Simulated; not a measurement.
**YIn3: a listed cell, distorted in several ways**

How do energy, forces, pressure and gap of YIn3 change under further strains and shifts, swapped elements, other functionals? Each case is one self-consistent run.

Computed with an electronic-structure code (DFT PBE, scalar-relativistic, plane waves, PAW, unless a step's input says otherwise).

2 further runs of the same task are left out: 1 that didn't finish, 1 set aside as unsound or not needed.

### Step 1. The structure to begin with

Symmetry: Pm-3m, No. 221, cubic system. The conventional cell has a = 4.600 Å, b = 4.600 Å, c = 4.600 Å, α = 90.00°, β = 90.00°, γ = 90.00°. Around Y (site symmetry m-3m) lie 12 In at 3.25 Å. In (site symmetry 4/mmm) is surrounded by 4 Y at 3.25 Å and 8 In at 3.25 Å.

Structure file:

```cif
data_structure
_symmetry_space_group_name_H-M 'P 1'
_symmetry_Int_Tables_number 1
_cell_length_a 4.6000
_cell_length_b 4.6000
_cell_length_c 4.6000
_cell_angle_alpha 90.000
_cell_angle_beta 90.000
_cell_angle_gamma 90.000
_cell_volume 97.34
loop_
_atom_site_label
_atom_site_type_symbol
_atom_site_fract_x
_atom_site_fract_y
_atom_site_fract_z
_atom_site_occupancy
Y1 Y 0.00000 0.00000 0.00000 1
In1 In 0.00000 0.50000 0.50000 1
In2 In 0.50000 0.00000 0.50000 1
In3 In 0.50000 0.50000 0.00000 1
```

The structure comes from the Crystallography Open Database.

### Step 2. A distortion that keeps the symmetry

Against the listed cell: strain xx, yy, zz, yz, xz, xy = +0.7, +0.7, +0.7, +0.0, +0.0, +0.0 %.

Contents of input.yaml:

```yaml
crystal:
  lattice:
    - [4.631418, 0.0, 0.0]
    - [0.0, 4.631418, 0.0]
    - [0.0, 0.0, 4.631418]
  atoms:
    - { symbol: "Y", position: [0.0, 0.0, 0.0] }
    - { symbol: In, position: [0.0, 0.5, 0.5] }
    - { symbol: In, position: [0.5, 0.0, 0.5] }
    - { symbol: In, position: [0.5, 0.5, 0.0] }
basis:
  ecutwfc: 420
kpoints:
  mp_grid: { grid: [10, 10, 10] }
hamiltonian:
  xc: pbe
scf:
  occupations: { method: gaussian, width: 0.1 }
output:
  forces: true
  stress: true
  eigenvalues: true
```

Started as:

```
dft run input.yaml --threads 1 --pin off --max-ram 1331MiB --backend cpu --events-out ev --progress --plain --runs-dir out
```

Output (excerpt; [...] marks lines left out):

```text
Warning: RAYON_NUM_THREADS=1 ignored (pool sized by the plan → 1); use --threads N
[...]
Pseudopotentials: kind: paw
Pseudopotential: Y, paw, valence charge 11, recommended cutoff 420 eV (normal), Y.paw
Pseudopotential: In, paw, valence charge 13, recommended cutoff 420 eV (normal), In.paw
Functional definition: PBE
[...]
Crystal: 4 atoms, lattice volume = 99.344 Å³
Basis set: ecut = 420 eV, 1935 PW (Γ), exchange–correlation on 64×64×64 points (8 copies of the dense FFT grid, shifted against one another)
Bands: 30, of which v1, the nominal top of the filled ones, is band 25 counted from 1 (24 counted from 0)
Symmetry: 48 space group operations
Space group: Pm-3m (ITA 221), of the structure as read, at distance tolerance 4.6e-5 Å
k-points: 56 of 1000
[...]
SCF iter   1: F=—  HF=-20643.937365 eV  |F-HF|=—  |Δ(HF+E_count)|=         —  Δρ=2.54e-3  dr2=2.46e-2  ethr=1.77e-3  ⟨swp⟩=6.0  Hψ=6692  notcnv=0
[...]
SCF iter   6: F=-20643.931128 eV  HF=-20643.931128 eV  |F-HF|=3.04e-8  |Δ(HF+E_count)|=   5.26e-7  Δρ=7.98e-6  dr2=7.55e-8  ethr=2.00e-10  ⟨swp⟩=5.2  Hψ=7180  notcnv=0
the search or the solves at the SCF's close seem to have found levels that the self-consistency loop had missed (the run counts 1). By its estimate they hold under 1e-12 electrons; where the run keeps them, the occupations were computed again with them
[...]
SCF converged after 6 iterations
Free energy (F): -20643.931128 eV
[...]
E sigma→0 (E₀):  -20643.925948 eV
Entropy (-TS):   -0.010360 eV (-2.590 meV/atom)
Fermi energy:    11.575467 eV
[...]
--- Forces (eV/Å), atoms counted from 1 ---
  atom   1  Y     -0.00000000     0.00000000     0.00000000
  atom   2  In     0.00000000     0.00000000    -0.00000000
  atom   3  In     0.00000000    -0.00000000     0.00000000
  atom   4  In    -0.00000000    -0.00000000     0.00000000
[...]
--- Stress (GPa, compression-positive) ---
        0.734060       0.000000       0.000000
        0.000000       0.734060       0.000000
        0.000000       0.000000       0.734060
  P = ⅓ Tr σ = 0.7341 GPa (7.341 kbar)
--- Band table (eV; the first three rows and the last of 56) ---
[...]
```

It took 25 s on 1 thread of an x86-64 CPU, shared host; peak memory 0.46 GiB.

### Step 3. A distortion of lower symmetry

Against the listed cell: strain xx, yy, zz, yz, xz, xy = +0.9, +0.9, +0.9, +6.0, -6.0, -6.0 %; atoms moved by 0.10 Å root mean square, at most 0.12 Å.

Contents of input.yaml:

```yaml
crystal:
  lattice:
    - [4.639192, -0.276, -0.276]
    - [-0.276, 4.639192, 0.276]
    - [-0.276, 0.276, 4.639192]
  atoms:
    - { symbol: "Y", position: [0.0, 0.0, 0.0] }
    - { symbol: In, position: [0.0, 0.5177499257, 0.4822500743] }
    - { symbol: In, position: [0.5177499257, 0.0, 0.5177499257] }
    - { symbol: In, position: [0.4822500743, 0.4822500743, 0.0] }
basis:
  ecutwfc: 420
kpoints:
  mp_grid: { grid: [9, 9, 9] }
hamiltonian:
  xc: pbe
scf:
  occupations: { method: gaussian, width: 0.1 }
output:
  forces: true
  stress: true
  eigenvalues: true
```

Started as:

```
dft run input.yaml --threads 1 --pin off --max-ram 1331MiB --backend cpu --events-out ev --progress --plain --runs-dir out
```

Output (excerpt; [...] marks lines left out):

```text
Warning: RAYON_NUM_THREADS=1 ignored (pool sized by the plan → 1); use --threads N
[...]
[... 4 set-up lines as earlier in the session ...]
[...]
Crystal: 4 atoms, lattice volume = 98.827 Å³
Basis set: ecut = 420 eV, 1943 PW (Γ), exchange–correlation on 64×64×64 points (8 copies of the dense FFT grid, shifted against one another)
Bands: 30, of which v1, the nominal top of the filled ones, is band 25 counted from 1 (24 counted from 0)
Symmetry: 6 space group operations
Space group: R32 (ITA 155), of the structure as read, at distance tolerance 4.6e-5 Å
k-points: 85 of 729 (time reversal used)
[...]
SCF iter   1: F=—  HF=-20643.406878 eV  |F-HF|=—  |Δ(HF+E_count)|=         —  Δρ=2.11e-3  dr2=1.21e-2  ethr=1.77e-3  ⟨swp⟩=6.0  Hψ=10237  notcnv=0
[...]
SCF iter   6: F=-20643.404465 eV  HF=-20643.404465 eV  |F-HF|=7.07e-9  |Δ(HF+E_count)|=   1.13e-7  Δρ=6.05e-6  dr2=4.20e-8  ethr=2.00e-10  ⟨swp⟩=7.3  Hψ=10865  notcnv=0
[...]
SCF converged after 6 iterations
Free energy (F): -20643.404465 eV
[...]
E sigma→0 (E₀):  -20643.397711 eV
Entropy (-TS):   -0.013509 eV (-3.377 meV/atom)
Fermi energy:    11.467556 eV
[...]
--- Forces (eV/Å), atoms counted from 1 ---
  atom   1  Y      0.00000000     0.00000000     0.00000000
  atom   2  In    -0.00000000    -0.38913548     0.38913548
  atom   3  In    -0.38913548    -0.00000000    -0.38913548
  atom   4  In     0.38913548     0.38913548     0.00000000
[...]
--- Stress (GPa, compression-positive) ---
        4.090266       4.645869       4.645869
        4.645869       4.090266      -4.645869
        4.645869      -4.645869       4.090266
  P = ⅓ Tr σ = 4.0903 GPa (40.903 kbar)
--- Band table (eV; the first three rows and the last of 85) ---
[...]
```

It took 47 s on 1 thread of an x86-64 CPU, shared host; peak memory 0.48 GiB.

### Step 4. Another functional, on a distorted cell: r2SCAN

Against the listed cell: strain xx, yy, zz, yz, xz, xy = -0.7, -0.7, -0.7, +0.0, +0.0, +0.0 %.

Contents of input.yaml:

```yaml
crystal:
  lattice:
    - [4.567018, 0.0, 0.0]
    - [0.0, 4.567018, 0.0]
    - [0.0, 0.0, 4.567018]
  atoms:
    - { symbol: "Y", position: [0.0, 0.0, 0.0] }
    - { symbol: In, position: [0.0, 0.5, 0.5] }
    - { symbol: In, position: [0.5, 0.0, 0.5] }
    - { symbol: In, position: [0.5, 0.5, 0.0] }
basis:
  ecutwfc: 500
kpoints:
  mp_grid: { grid: [10, 10, 10] }
hamiltonian:
  xc: r2scan
scf:
  occupations: { method: gaussian, width: 0.1 }
output:
  forces: true
  stress: true
  eigenvalues: true
  populations: true
```

Started as:

```
dft run input.yaml --threads 1 --pin off --max-ram 1331MiB --backend cpu --events-out ev --progress --plain --runs-dir out
```

Output (excerpt; [...] marks lines left out):

```text
Warning: RAYON_NUM_THREADS=1 ignored (pool sized by the plan → 1); use --threads N
[...]
[... 1 set-up line as earlier in the session ...]
Pseudopotential: Y, paw, valence charge 11, recommended cutoff 500 eV (meta_gga), Y.paw
Pseudopotential: In, paw, valence charge 13, recommended cutoff 500 eV (meta_gga), In.paw
Functional definition: r2SCAN
[...]
Crystal: 4 atoms, lattice volume = 95.257 Å³
Basis set: ecut = 500 eV, 2469 PW (Γ), exchange–correlation on 144×144×144 points (64 copies of the dense FFT grid, shifted against one another)
Bands: 30, of which v1, the nominal top of the filled ones, is band 25 counted from 1 (24 counted from 0)
[... 2 set-up lines as earlier in the session ...]
k-points: 56 of 1000
[...]
SCF converged after 8 iterations
Free energy (F): -20697.308643 eV
[...]
E sigma→0 (E₀):  -20697.304174 eV
Entropy (-TS):   -0.008938 eV (-2.234 meV/atom)
Fermi energy:    12.226954 eV
[...]
--- Forces (eV/Å), atoms counted from 1 ---
  atom   1  Y     -0.00000000     0.00000000     0.00000000
  atom   2  In     0.00000000     0.00000000    -0.00000000
  atom   3  In     0.00000000    -0.00000000     0.00000000
  atom   4  In     0.00000000    -0.00000000    -0.00000000
[...]
--- Stress (GPa, compression-positive) ---
        1.988614      -0.000000       0.000000
       -0.000000       1.988614      -0.000000
        0.000000      -0.000000       1.988614
  P = ⅓ Tr σ = 1.9886 GPa (19.886 kbar)
--- Band table (eV; the first three rows and the last of 56) ---
[...]
--- Löwdin populations: 4 sites ---
  site symbol       q [e]
     0      Y     10.6888
     1     In     13.0817
     2     In     13.0817
     3     In     13.0817
  spilling = 0.001321 (of n_electrons = 50.000000)
```

Run time: 67 s. Hardware: 1 thread of an x86-64 CPU, shared host; peak memory 0.66 GiB.

Site by site:

| atom | Löwdin electrons |
| --- | --- |
| Y1 | 10.69 |
| In2 | 13.08 |
| In3 | 13.08 |
| In4 | 13.08 |

### Step 5. Substitution of an element, cell strained: In → Sc, first probe

What differs from the listed cell: Sc takes all sites of In, and lengths are scaled by 1.082 as a first guess of the size; strain xx, yy, zz, yz, xz, xy = +1.0, +1.0, +1.0, +0.0, +0.0, +0.0 %.

Contents of input.yaml:

```yaml
crystal:
  lattice:
    - [5.0272220727, 0.0, 0.0]
    - [0.0, 5.0272220727, 0.0]
    - [0.0, 0.0, 5.0272220727]
  atoms:
    - { symbol: "Y", position: [0.0, 0.0, 0.0] }
    - { symbol: Sc, position: [0.0, 0.5, 0.5] }
    - { symbol: Sc, position: [0.5, 0.0, 0.5] }
    - { symbol: Sc, position: [0.5, 0.5, 0.0] }
basis:
  ecutwfc: 420
kpoints:
  mp_grid: { grid: [4, 4, 4] }
hamiltonian:
  xc: pbe
scf:
  occupations: { method: gaussian, width: 0.1 }
output:
  forces: true
  stress: true
  eigenvalues: true
```

Started as:

```
dft run input.yaml --threads 1 --pin off --max-ram 1331MiB --backend cpu --events-out ev --progress --plain --runs-dir out
```

Output (excerpt; [...] marks lines left out):

```text
[...]
SCF converged after 7 iterations
Free energy (F): -10255.390018 eV
[...]
E sigma→0 (E₀):  -10255.365102 eV
Entropy (-TS):   -0.049833 eV (-12.458 meV/atom)
Fermi energy:    7.524875 eV
[...]
--- Forces (eV/Å), atoms counted from 1 ---
  atom   1  Y     -0.00000000     0.00000000     0.00000000
  atom   2  Sc     0.00000000    -0.00000000     0.00000000
  atom   3  Sc     0.00000000    -0.00000000     0.00000000
  atom   4  Sc    -0.00000000    -0.00000000     0.00000000
[...]
--- Stress (GPa, compression-positive) ---
       -6.381405       0.000000       0.000000
       -0.000000      -6.381405      -0.000000
        0.000000       0.000000      -6.381405
  P = ⅓ Tr σ = -6.3814 GPa (-63.814 kbar)
--- Band table (eV; the first three rows and the last of 10) ---
  k-point 0: bands = ["-42.5488", "-42.5301", "-42.5301", "-35.2601", "-21.1850", "-21.1850", "-21.1850", "-21.1255", "-21.1255", "-21.1255", "-21.0742", "-21.0742", "-21.0742", "-15.2338", "-15.2338", "-15.2338", "2.7967", "6.1165", "6.1165", "6.4774", "7.0166", "7.0166", "7.0166", [...]
[...]
```

Wall time 8.9 s (1 thread of an x86-64 CPU, shared host); peak memory 0.39 GiB.

### Step 6. One element swapped, cell strained: In → Sc

input.yaml: that of step 5 with these lines changed.

```diff
@@ -13,3 +13,3 @@
 kpoints:
-  mp_grid: { grid: [4, 4, 4] }
+  mp_grid: { grid: [8, 8, 8] }
 hamiltonian:
```

Started as:

```
dft run input.yaml --threads 1 --pin off --max-ram 1331MiB --backend cpu --events-out ev --progress --plain --runs-dir out
```

Output (excerpt; [...] marks lines left out):

```text
Warning: RAYON_NUM_THREADS=1 ignored (pool sized by the plan → 1); use --threads N
[...]
[... 2 set-up lines as earlier in the session ...]
Pseudopotential: Sc, paw, valence charge 11, recommended cutoff 420 eV (normal), Sc.paw
[... 1 set-up line as earlier in the session ...]
[...]
Crystal: 4 atoms, lattice volume = 127.053 Å³
Basis set: ecut = 420 eV, 2517 PW (Γ), exchange–correlation on 72×72×72 points (8 copies of the dense FFT grid, shifted against one another)
Bands: 27, of which v1, the nominal top of the filled ones, is band 22 counted from 1 (21 counted from 0)
[... 1 set-up line as earlier in the session ...]
Space group: Pm-3m (ITA 221), of the structure as read, at distance tolerance 5.0e-5 Å
k-points: 35 of 512
[...]
SCF iter   1: F=—  HF=-10255.383813 eV  |F-HF|=—  |Δ(HF+E_count)|=         —  Δρ=1.64e-3  dr2=4.89e-3  ethr=1.77e-3  ⟨swp⟩=5.1  Hψ=3984  notcnv=0
[...]
SCF iter   7: F=-10255.385818 eV  HF=-10255.385818 eV  |F-HF|=2.40e-10  |Δ(HF+E_count)|=   1.46e-8  Δρ=2.20e-6  dr2=6.40e-9  ethr=2.27e-10  ⟨swp⟩=4.3  Hψ=2901  notcnv=0
[...]
SCF converged after 7 iterations
Free energy (F): -10255.385818 eV
[...]
E sigma→0 (E₀):  -10255.360595 eV
Entropy (-TS):   -0.050445 eV (-12.611 meV/atom)
Fermi energy:    7.474337 eV
[...]
--- Forces (eV/Å), atoms counted from 1 ---
  atom   1  Y     -0.00000000    -0.00000000     0.00000000
  atom   2  Sc     0.00000000    -0.00000000    -0.00000000
  atom   3  Sc    -0.00000000    -0.00000000     0.00000000
  atom   4  Sc    -0.00000000     0.00000000     0.00000000
[...]
--- Stress (GPa, compression-positive) ---
       -6.344406       0.000000      -0.000000
       -0.000000      -6.344406       0.000000
        0.000000       0.000000      -6.344406
  P = ⅓ Tr σ = -6.3444 GPa (-63.444 kbar)
--- Band table (eV; the first three rows and the last of 35) ---
[... band rows left out ...]
[...]
```

Run time: 19 s. Hardware: 1 thread of an x86-64 CPU, shared host; peak memory 0.45 GiB.

### Step 7. Summary of results

| step | case | energy (meV/atom) | pressure (GPa) | largest force (eV/Å) | gap on the mesh (eV) |
| --- | --- | --- | --- | --- | --- |
| 2 | a distortion that keeps the symmetry | +0.0 | 0.7 | 0.00 | 0.00 |
| 3 | a distortion of lower symmetry | +132.1* | 4.1 | 0.55 | 0.00 |
| 4 | another functional, on a distorted cell: r2SCAN | n/a | 2.0 | 0.00 | 0.00 |
| 6 | one element swapped, cell strained: In → Sc | n/a | -6.3 | 0.00 | 0.00 |

Energies are counted from step 2, with the smearing taken to zero; a star marks another k mesh, which can shift energies by itself, so starred rows don't rank against the others. Other atoms or functionals have another zero of energy (n/a). A gap of 0.00 means none on the mesh at this level.

In words: Among the distorted cells of the listed formula and level the largest force, 0.55 eV/Å, comes in step 3, shared by 3 atoms. The distorted cells of the listed formula and level show no gap on the mesh.
